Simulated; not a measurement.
Geometry optimisation, DFT PBEsol, scalar-relativistic, plane waves, PAW.

input.yaml

```yaml
crystal:
  lattice:
    - [5.699244, 0.0, 0.0]
    - [0.0, 6.175878, 0.0]
    - [0.0, 0.0, 20.124054]
  atoms:
    - { symbol: K, position: [0.0, 0.0, 0.04969178] }
    - { symbol: Ce, position: [0.49999996, 0.49999998, 0.04969178] }
    - { symbol: F, position: [0.24999998, 0.28586083, 0.12049316] }
    - { symbol: F, position: [0.74999994, 0.71413914, 0.12049316] }
    - { symbol: F, position: [0.24999998, 0.71413914, 0.12049316] }
    - { symbol: F, position: [0.74999994, 0.28586083, 0.12049316] }
    - { symbol: K, position: [0.49999996, 0.0, 0.19129455] }
    - { symbol: Ce, position: [0.99999993, 0.49999998, 0.19129455] }
    - { symbol: F, position: [0.74999994, 0.28586083, 0.26209593] }
    - { symbol: F, position: [0.24999998, 0.71413914, 0.26209593] }
    - { symbol: F, position: [0.74999994, 0.71413914, 0.26209593] }
    - { symbol: F, position: [0.24999998, 0.28586083, 0.26209593] }
    - { symbol: K, position: [0.99999993, 0.0, 0.33289732] }
    - { symbol: Ce, position: [0.49999996, 0.49999998, 0.33289732] }
    - { symbol: F, position: [0.24999998, 0.28586083, 0.4036987] }
    - { symbol: F, position: [0.74999994, 0.71413914, 0.4036987] }
    - { symbol: F, position: [0.24999998, 0.71413914, 0.4036987] }
    - { symbol: F, position: [0.74999994, 0.28586083, 0.4036987] }
    - { symbol: F, position: [0.41666664, 0.90471302, 0.38829425], spin: 1.0 }
    - { symbol: H, position: [0.08333333, 0.5713797, 0.38829425] }
magnetization:
  spin_polarized: true
basis:
  ecutwfc: 420.0
kpoints:
  mp_grid: { grid: [3, 2, 1] }
hamiltonian:
  xc: pbesol
scf:
  occupations: { method: gaussian, width: 0.02 }
  lower_state_search: "off"
relax:
  f_tol: 0.03
  max_steps: 60
  adjacent_minimum: "off"
  constraints: [{ sites: [0, 1, 2, 3, 4, 5] }]
output:
  write_density: true
  write_potential: true
  elf: true
  volumetric_format: npy
```

Run as:

```bash
$ dft run input.yaml --threads 4 --pin off --max-ram 10240MiB --backend cpu --events-out ev --progress --plain --runs-dir out
```

Problem. Where does it end, and by what steps?

Solution. The calculation hadn't finished when its time ran out. Limits of this set-up: coarse k mesh, thin slab, slab without dipole correction, no dispersion correction for a molecule that may bind weakly, a typed lattice constant that wasn't relaxed here. After 5 steps the energy has fallen by 7.699 eV; F19 moved furthest, 0.66 Å. Joined: F17–H20 (1.33 → 0.94 Å).

```
step  energy less start (eV)  largest force component (eV/Å)  accepted
   0                  0.0000                           6.953       yes
   1                 -3.2924                           5.980       yes
   2                 -5.7341                           1.627       yes
   3                 -6.6568                           1.393       yes
   4                 -7.2257                           1.169       yes
   5                 -7.6987                           0.904       yes
```

```xyz
20
Lattice="5.6992 0.0000 0.0000 0.0000 6.1759 0.0000 0.0000 0.0000 20.1241" Properties=species:S:1:pos:R:3
K 0.000 0.000 1.000
Ce 2.850 3.088 1.000
F 1.425 1.765 2.425
F 4.274 4.410 2.425
F 1.425 4.410 2.425
F 4.274 1.765 2.425
K 2.846 -0.005 4.076
Ce 5.717 3.073 4.085
F 4.303 1.827 5.209
F 1.374 4.349 5.199
F 4.326 4.373 5.189
F 1.397 1.807 5.170
K 5.721 0.052 6.939
Ce 2.922 3.285 7.062
F 1.483 1.958 7.878
F 4.483 4.217 8.030
F 1.031 4.195 8.238
F 4.150 1.813 7.923
F 2.621 5.524 7.207
H 0.361 3.533 8.200
```

The run took 17 min on 4 threads of Arm Neoverse V2, on a shared host, peak memory 2.6 GiB.
